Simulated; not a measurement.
**CH3BFNO: a few dozen steps of dynamics**

Aim: follow CH3BFNO for 20 steps with a Nosé-Hoover thermostat (1000 K) and see how far bonds stretch and how energy moves between motion and potential.

The runs use an electronic-structure code, Gaussian basis; BLYP/def2-SVP.

## Step 1: Structure used throughout

An earlier PBE0-D4 in a triple-zeta def2 set relaxation fixed the geometry.

SMILES `OC1(F)BN1`, 8 atoms, charge 0, spin multiplicity 1.

Atoms are counted from 1 here; the program's logs count them from 0.

Bond lengths: O1–C2 1.366 Å, O1–H6 0.965 Å, C2–F3 1.380 Å, C2–B4 1.539 Å, C2–N5 1.418 Å, B4–N5 1.362 Å, B4–H7 1.182 Å, N5–H8 1.008 Å. Angles: C2–O1–H6 108.6°, O1–C2–F3 108.8°, O1–C2–B4 125.8°, O1–C2–N5 120.7°, F3–C2–B4 122.1°, F3–C2–N5 113.7°, B4–C2–N5 54.7°, C2–B4–N5 58.2°, C2–B4–H7 157.9°, N5–B4–H7 144.0°, C2–N5–B4 67.2°, C2–N5–H8 137.9°, B4–N5–H8 154.9°.

## Step 2: The run

in.yaml

```yaml
crystal:
  periodic: [false, false, false]
  atoms:
    - {symbol: O, position_ang: [0.033888, 1.390710, 0.753994]}
    - {symbol: C, position_ang: [0.378583, 0.245219, 0.095235]}
    - {symbol: F, position_ang: [1.509268, 0.489522, -0.658085]}
    - {symbol: B, position_ang: [-0.057012, -1.180217, 0.478477]}
    - {symbol: N, position_ang: [-0.602151, -0.523370, -0.582662]}
    - {symbol: H, position_ang: [0.121475, 2.134061, 0.144941]}
    - {symbol: H, position_ang: [-0.076632, -2.192089, 1.088801]}
    - {symbol: H, position_ang: [-1.215316, -0.420835, -1.376402]}
basis:
  gaussian: {orbitals: def2-SVP}
hamiltonian: {xc: {name: BLYP}}
md: {timestep: 0.5 fs, n_steps: 20, ensemble: nvt_nose_hoover, temperature: 1000, initial_velocities: maxwell_boltzmann, seed: 127}
```

Launch:

```sh
> dft run in.yaml --threads 2 --pin off --events-out ev --progress --plain --max-ram 4352MiB
```

The program printed:

```text
Functional definition: BLYP
  name "BLYP"
  cite "Becke, Phys. Rev. A 38, 3098 (1988) doi:10.1103/PhysRevA.38.3098"
  cite "Lee, Yang & Parr, Phys. Rev. B 37, 785 (1988) doi:10.1103/PhysRevB.37.785"
  parameter beta = 0.0042
  parameter a = 0.04918
  parameter b = 0.132
  parameter c = 0.2533
  parameter d = 0.349
  exchange = b88_x(beta = beta)
  correlation = lyp_c(a = a, b = b, c = c, d = d)
949 factors; their error is unknown
mean field evaluation 1: about -7998.5129 eV, gradient 6.8e1 eV
mean field evaluation 2: about -7977.4747 eV, gradient 1.2e2 eV
mean field evaluation 4: about -8007.2130 eV, gradient 7.8e0 eV
mean field evaluation 8: about -8007.3178 eV, gradient 5.0e-2 eV
mean field evaluation 16: about -8007.2620 eV, gradient 9.7e-5 eV
mean field -8007.26199294 eV, -294.2614507233 hartree, gradient 1.2e-5 eV, S^2 0.000000; 0 other end points of the search recorded, 0 dependent functions left out
the calculation of the forces begins
reference -8007.26227202 eV, -294.2614609793 hartree; 19, 19 occupied and 66, 66 virtual orbitals, 949 factors
md step     0: t =     0.00 fs  T =  1000.0 K  F+E_penalty+E_count = -8007.26199294 eV  E_kin = 0.775560 eV  conserved = -8006.48643294 eV  (29 SCF iters)
these checks for a lower state are left out or cut short: starts, cluster_reference, orbital_swaps, neighbouring_geometries, increment
949 factors; their error is unknown
mean field -8007.22523980 eV, -294.2601000706 hartree, gradient 7.7e-6 eV, S^2 0.000000; 0 other end points of the search recorded, 0 dependent functions left out
the calculation of the forces begins
reference -8007.22551793 eV, -294.2601102916 hartree; 19, 19 occupied and 66, 66 virtual orbitals, 949 factors
md step     1: t =     0.50 fs  T =   952.6 K  F+E_penalty+E_count = -8007.22523980 eV  E_kin = 0.738772 eV  conserved = -8006.48646786 eV  (32 SCF iters)
these checks for a lower state are left out or cut short: starts, cluster_reference, orbital_swaps, neighbouring_geometries, increment
949 factors; their error is unknown
mean field evaluation 32: about -8007.1474 eV, gradient 7.5e-6 eV
mean field -8007.14736208 eV, -294.2572381170 hartree, gradient 7.5e-6 eV, S^2 0.000000; 0 other end points of the search recorded, 0 dependent functions left out
the calculation of the forces begins
reference -8007.14763979 eV, -294.2572483225 hartree; 19, 19 occupied and 66, 66 virtual orbitals, 949 factors
md step     2: t =     1.00 fs  T =   853.3 K  F+E_penalty+E_count = -8007.14736208 eV  E_kin = 0.661800 eV  conserved = -8006.48556457 eV  (32 SCF iters)
these checks for a lower state are left out or cut short: starts, cluster_reference, orbital_swaps, neighbouring_geometries, increment
949 factors; their error is unknown
mean field -8007.04475499 eV, -294.2534673761 hartree, gradient 7.3e-6 eV, S^2 0.000000; 0 other end points of the search recorded, 0 dependent functions left out
the calculation of the forces begins
reference -8007.04503273 eV, -294.2534775828 hartree; 19, 19 occupied and 66, 66 virtual orbitals, 949 factors
md step     3: t =     1.50 fs  T =   723.3 K  F+E_penalty+E_count = -8007.04475499 eV  E_kin = 0.560996 eV  conserved = -8006.48376784 eV  (32 SCF iters)
these checks for a lower state are left out or cut short: starts, cluster_reference, orbital_swaps, neighbouring_geometries, increment
949 factors; their error is unknown
mean field -8006.94651367 eV, -294.2498570742 hartree, gradient 7.2e-6 eV, S^2 0.000000; 0 other end points of the search recorded, 0 dependent functions left out
the calculation of the forces begins
reference -8006.94679168 eV, -294.2498672907 hartree; 19, 19 occupied and 66, 66 virtual orbitals, 949 factors
md step     4: t =     2.00 fs  T =   599.2 K  F+E_penalty+E_count = -8006.94651367 eV  E_kin = 0.464713 eV  conserved = -8006.48182175 eV  (31 SCF iters)
these checks for a lower state are left out or cut short: starts, cluster_reference, orbital_swaps, neighbouring_geometries, increment
949 factors; their error is unknown
mean field -8006.88283018 eV, -294.2475167491 hartree, gradient 7.2e-6 eV, S^2 0.000000; 0 other end points of the search recorded, 0 dependent functions left out
the calculation of the forces begins
reference -8006.88310847 eV, -294.2475269758 hartree; 19, 19 occupied and 66, 66 virtual orbitals, 949 factors
md step     5: t =     2.50 fs  T =   518.3 K  F+E_penalty+E_count = -8006.88283018 eV  E_kin = 0.401998 eV  conserved = -8006.48087240 eV  (32 SCF iters)
these checks for a lower state are left out or cut short: starts, cluster_reference, orbital_swaps, neighbouring_geometries, increment
949 factors; their error is unknown
mean field -8006.86826590 eV, -294.2469815215 hartree, gradient 7.2e-6 eV, S^2 0.000000; 0 other end points of the search recorded, 0 dependent functions left out
the calculation of the forces begins
reference -8006.86854436 eV, -294.2469917548 hartree; 19, 19 occupied and 66, 66 virtual orbitals, 949 factors
md step     6: t =     3.00 fs  T =   498.8 K  F+E_penalty+E_count = -8006.86826590 eV  E_kin = 0.386815 eV  conserved = -8006.48151766 eV  (33 SCF iters)
these checks for a lower state are left out or cut short: starts, cluster_reference, orbital_swaps, neighbouring_geometries, increment
949 factors; their error is unknown
mean field evaluation 64: about -8006.8932 eV, gradient 1.4e-4 eV
mean field -8006.89322998 eV, -294.2478989347 hartree, gradient 7.3e-6 eV, S^2 0.000000; 0 other end points of the search recorded, 0 dependent functions left out
the calculation of the forces begins
reference -8006.89350859 eV, -294.2479091734 hartree; 19, 19 occupied and 66, 66 virtual orbitals, 949 factors
md step     7: t =     3.50 fs  T =   528.8 K  F+E_penalty+E_count = -8006.89322998 eV  E_kin = 0.410116 eV  conserved = -8006.48321732 eV  (33 SCF iters)
these checks for a lower state are left out or cut short: starts, cluster_reference, orbital_swaps, neighbouring_geometries, increment
949 factors; their error is unknown
mean field -8006.93160480 eV, -294.2493091832 hartree, gradient 7.6e-6 eV, S^2 0.000000; 0 other end points of the search recorded, 0 dependent functions left out
the calculation of the forces begins
reference -8006.93188370 eV, -294.2493194328 hartree; 19, 19 occupied and 66, 66 virtual orbitals, 949 factors
md step     8: t =     4.00 fs  T =   576.2 K  F+E_penalty+E_count = -8006.93160480 eV  E_kin = 0.446904 eV  conserved = -8006.48485357 eV  (33 SCF iters)
these checks for a lower state are left out or cut short: starts, cluster_reference, orbital_swaps, neighbouring_geometries, increment
949 factors; their error is unknown
mean field -8006.95701228 eV, -294.2502428909 hartree, gradient 7.9e-6 eV, S^2 0.000000; 0 other end points of the search recorded, 0 dependent functions left out
the calculation of the forces begins
reference -8006.95729180 eV, -294.2502531630 hartree; 19, 19 occupied and 66, 66 virtual orbitals, 949 factors
md step     9: t =     4.50 fs  T =   608.0 K  F+E_penalty+E_count = -8006.95701228 eV  E_kin = 0.471553 eV  conserved = -8006.48567572 eV  (33 SCF iters)
these checks for a lower state are left out or cut short: starts, cluster_reference, orbital_swaps, neighbouring_geometries, increment
949 factors; their error is unknown
mean field -8006.95448573 eV, -294.2501500420 hartree, gradient 8.2e-6 eV, S^2 0.000000; 0 other end points of the search recorded, 0 dependent functions left out
the calculation of the forces begins
reference -8006.95476617 eV, -294.2501603480 hartree; 19, 19 occupied and 66, 66 virtual orbitals, 949 factors
md step    10: t =     5.00 fs  T =   604.9 K  F+E_penalty+E_count = -8006.95448573 eV  E_kin = 0.469161 eV  conserved = -8006.48561478 eV  (33 SCF iters)
these checks for a lower state are left out or cut short: starts, cluster_reference, orbital_swaps, neighbouring_geometries, increment
949 factors; their error is unknown
mean field -8006.92240364 eV, -294.2489710469 hartree, gradient 8.4e-6 eV, S^2 0.000000; 0 other end points of the search recorded, 0 dependent functions left out
the calculation of the forces begins
reference -8006.92268517 eV, -294.2489813930 hartree; 19, 19 occupied and 66, 66 virtual orbitals, 949 factors
md step    11: t =     5.50 fs  T =   564.5 K  F+E_penalty+E_count = -8006.92240364 eV  E_kin = 0.437776 eV  conserved = -8006.48499835 eV  (33 SCF iters)
these checks for a lower state are left out or cut short: starts, cluster_reference, orbital_swaps, neighbouring_geometries, increment
949 factors; their error is unknown
mean field evaluation 96: about -8006.9157 eV, gradient 1.4e0 eV
mean field -8006.86818953 eV, -294.2469787151 hartree, gradient 8.6e-6 eV, S^2 0.000000; 0 other end points of the search recorded, 0 dependent functions left out
the calculation of the forces begins
reference -8006.86847215 eV, -294.2469891012 hartree; 19, 19 occupied and 66, 66 virtual orbitals, 949 factors
md step    12: t =     6.00 fs  T =   495.7 K  F+E_penalty+E_count = -8006.86818953 eV  E_kin = 0.384450 eV  conserved = -8006.48419164 eV  (33 SCF iters)
these checks for a lower state are left out or cut short: starts, cluster_reference, orbital_swaps, neighbouring_geometries, increment
949 factors; their error is unknown
mean field -8006.80295870 eV, -294.2445815262 hartree, gradient 8.7e-6 eV, S^2 0.000000; 0 other end points of the search recorded, 0 dependent functions left out
the calculation of the forces begins
reference -8006.80324227 eV, -294.2445919471 hartree; 19, 19 occupied and 66, 66 virtual orbitals, 949 factors
md step    13: t =     6.50 fs  T =   412.7 K  F+E_penalty+E_count = -8006.80295870 eV  E_kin = 0.320063 eV  conserved = -8006.48342694 eV  (33 SCF iters)
these checks for a lower state are left out or cut short: starts, cluster_reference, orbital_swaps, neighbouring_geometries, increment
949 factors; their error is unknown
mean field -8006.73786979 eV, -294.2421895528 hartree, gradient 8.9e-6 eV, S^2 0.000000; 0 other end points of the search recorded, 0 dependent functions left out
the calculation of the forces begins
reference -8006.73815408 eV, -294.2422000005 hartree; 19, 19 occupied and 66, 66 virtual orbitals, 949 factors
md step    14: t =     7.00 fs  T =   329.7 K  F+E_penalty+E_count = -8006.73786979 eV  E_kin = 0.255680 eV  conserved = -8006.48279400 eV  (32 SCF iters)
these checks for a lower state are left out or cut short: starts, cluster_reference, orbital_swaps, neighbouring_geometries, increment
949 factors; their error is unknown
mean field -8006.68251034 eV, -294.2401551307 hartree, gradient 9.0e-6 eV, S^2 0.000000; 0 other end points of the search recorded, 0 dependent functions left out
the calculation of the forces begins
reference -8006.68279511 eV, -294.2401655956 hartree; 19, 19 occupied and 66, 66 virtual orbitals, 949 factors
md step    15: t =     7.50 fs  T =   259.0 K  F+E_penalty+E_count = -8006.68251034 eV  E_kin = 0.200875 eV  conserved = -8006.48230473 eV  (33 SCF iters)
these checks for a lower state are left out or cut short: starts, cluster_reference, orbital_swaps, neighbouring_geometries, increment
949 factors; their error is unknown
mean field evaluation 128: about -8006.6445 eV, gradient 2.6e-3 eV
mean field -8006.64447709 eV, -294.2387574343 hartree, gradient 9.1e-6 eV, S^2 0.000000; 0 other end points of the search recorded, 0 dependent functions left out
the calculation of the forces begins
reference -8006.64476206 eV, -294.2387679071 hartree; 19, 19 occupied and 66, 66 virtual orbitals, 949 factors
md step    16: t =     8.00 fs  T =   210.5 K  F+E_penalty+E_count = -8006.64447709 eV  E_kin = 0.163248 eV  conserved = -8006.48195750 eV  (33 SCF iters)
these checks for a lower state are left out or cut short: starts, cluster_reference, orbital_swaps, neighbouring_geometries, increment
949 factors; their error is unknown
mean field -8006.62921843 eV, -294.2381966891 hartree, gradient 8.8e-6 eV, S^2 0.000000; 0 other end points of the search recorded, 0 dependent functions left out
the calculation of the forces begins
reference -8006.62950339 eV, -294.2382071610 hartree; 19, 19 occupied and 66, 66 virtual orbitals, 949 factors
949 factors; their error is unknown
mean field -8006.62921843 eV, -294.2381966891 hartree, gradient 3.1e-5 eV, S^2 0.000000; 1 other end points of the search recorded, 0 dependent functions left out
the calculation of the forces begins
reference -8006.62950339 eV, -294.2382071610 hartree; 19, 19 occupied and 66, 66 virtual orbitals, 949 factors
md step    17: t =     8.50 fs  T =   191.1 K  F+E_penalty+E_count = -8006.62921843 eV  E_kin = 0.148232 eV  conserved = -8006.48177187 eV  (30 SCF iters)
these checks for a lower state are left out or cut short: starts, cluster_reference, orbital_swaps, neighbouring_geometries, increment
949 factors; their error is unknown
mean field evaluation 160: about -8006.6395 eV, gradient 2.7e-1 eV
mean field -8006.63962596 eV, -294.2385791586 hartree, gradient 9.0e-6 eV, S^2 0.000000; 0 other end points of the search recorded, 0 dependent functions left out
the calculation of the forces begins
reference -8006.63991068 eV, -294.2385896221 hartree; 19, 19 occupied and 66, 66 virtual orbitals, 949 factors
md step    18: t =     9.00 fs  T =   204.6 K  F+E_penalty+E_count = -8006.63962596 eV  E_kin = 0.158687 eV  conserved = -8006.48178622 eV  (33 SCF iters)
these checks for a lower state are left out or cut short: starts, cluster_reference, orbital_swaps, neighbouring_geometries, increment
949 factors; their error is unknown
mean field -8006.67539702 eV, -294.2398937208 hartree, gradient 8.9e-6 eV, S^2 0.000000; 0 other end points of the search recorded, 0 dependent functions left out
the calculation of the forces begins
reference -8006.67568132 eV, -294.2399041689 hartree; 19, 19 occupied and 66, 66 virtual orbitals, 949 factors
md step    19: t =     9.50 fs  T =   250.5 K  F+E_penalty+E_count = -8006.67539702 eV  E_kin = 0.194290 eV  conserved = -8006.48203243 eV  (33 SCF iters)
these checks for a lower state are left out or cut short: starts, cluster_reference, orbital_swaps, neighbouring_geometries, increment
949 factors; their error is unknown
mean field -8006.73254953 eV, -294.2419940369 hartree, gradient 8.6e-6 eV, S^2 0.000000; 0 other end points of the search recorded, 0 dependent functions left out
the calculation of the forces begins
reference -8006.73283324 eV, -294.2420044632 hartree; 19, 19 occupied and 66, 66 virtual orbitals, 949 factors
949 factors; their error is unknown
mean field evaluation 192: about -8006.7326 eV, gradient 6.8e-3 eV
mean field -8006.73254953 eV, -294.2419940369 hartree, gradient 3.2e-5 eV, S^2 0.000000; 1 other end points of the search recorded, 0 dependent functions left out
the calculation of the forces begins
reference -8006.73283324 eV, -294.2420044632 hartree; 19, 19 occupied and 66, 66 virtual orbitals, 949 factors
md step    20: t =    10.00 fs  T =   323.7 K  F+E_penalty+E_count = -8006.73254953 eV  E_kin = 0.251075 eV  conserved = -8006.48250747 eV  (30 SCF iters)
Total energy: -8006.73283324 eV, -294.2420044632 hartree
Atom 0 at     0.049629     1.389708     0.751089 Å, force    -0.463656     0.168090     0.860238 eV/Å
Atom 1 at     0.338504     0.221539     0.127912 Å, force     1.677774     1.670593    -0.794684 eV/Å
Atom 2 at     1.510386     0.476270    -0.654939 Å, force     0.231606    -0.239740    -0.006470 eV/Å
Atom 3 at    -0.015774    -1.164225     0.515418 Å, force    -1.115991    -3.133765    -0.601852 eV/Å
Atom 4 at    -0.621621    -0.480852    -0.625000 Å, force     0.488427    -1.911295     2.285409 eV/Å
Atom 5 at    -0.087636     1.957961    -0.013379 Å, force    -0.161584     1.273086    -0.314270 eV/Å
Atom 6 at     0.124463    -2.356819     1.116535 Å, force    -0.435769     2.226676    -1.066831 eV/Å
Atom 7 at    -1.172328    -0.294497    -1.456209 Å, force    -0.220808    -0.053646    -0.361541 eV/Å
Dipole moment:    -0.448015     0.017749    -0.325855 e Å
```

It took 22 s on 2 threads of Arm Neoverse V2, shared host.

## Step 3: Frames and traces

Step by step, with energies from the first frame:

```csv
time (fs),T (K),potential (meV),conserved (meV),B4–H7 (Å)
0.0,1000,0.0,0.00,1.182
0.5,953,36.8,-0.04,1.144
1.0,853,114.6,0.87,1.110
1.5,723,217.2,2.66,1.082
2.0,599,315.5,4.61,1.064
2.5,518,379.2,5.56,1.058
3.0,499,393.7,4.92,1.064
3.5,529,368.8,3.22,1.082
4.0,576,330.4,1.58,1.109
4.5,608,305.0,0.76,1.142
5.0,605,307.5,0.82,1.180
5.5,564,339.6,1.44,1.218
6.0,496,393.8,2.24,1.254
6.5,413,459.0,3.01,1.287
7.0,330,524.1,3.64,1.316
7.5,259,579.5,4.13,1.338
8.0,210,617.5,4.48,1.353
8.5,191,632.8,4.66,1.361
9.0,205,622.4,4.65,1.362
9.5,251,586.6,4.40,1.356
10.0,324,529.4,3.93,1.343
```

Positions (Å) and forces (eV/Å) at 10.0 fs:

```xyz
8

O     0.050    1.390    0.751   -0.464    0.168    0.860
C     0.339    0.222    0.128    1.678    1.671   -0.795
F     1.510    0.476   -0.655    0.232   -0.240   -0.006
B    -0.016   -1.164    0.515   -1.116   -3.134   -0.602
N    -0.622   -0.481   -0.625    0.488   -1.911    2.285
H    -0.088    1.958   -0.013   -0.162    1.273   -0.314
H     0.124   -2.357    1.117   -0.436    2.227   -1.067
H    -1.172   -0.294   -1.456   -0.221   -0.054   -0.362
```

## Step 4: Outcome

| quantity | value |
| --- | --- |
| length | 20 steps of 0.5 fs |
| temperature, first and last frame | 1000, 324 K |
| temperature, second half | mean 350 K, from 191 to 605 K |
| swing of the potential | 633 meV |
| largest change of the conserved energy | 5.56 meV |
| range of B4–H7 | 1.058 to 1.362 Å |

The temperature starts at 1000 K and ranges from 191 to 1000 K; in so small a system it swings widely. The conserved energy moves by 5.56 meV, 0.9 % of the potential's swing, so the step is short enough for this stretch. B4–H7 swings most, by 0.30 Å; no bond breaks. A run of 10 fs gives no averages.
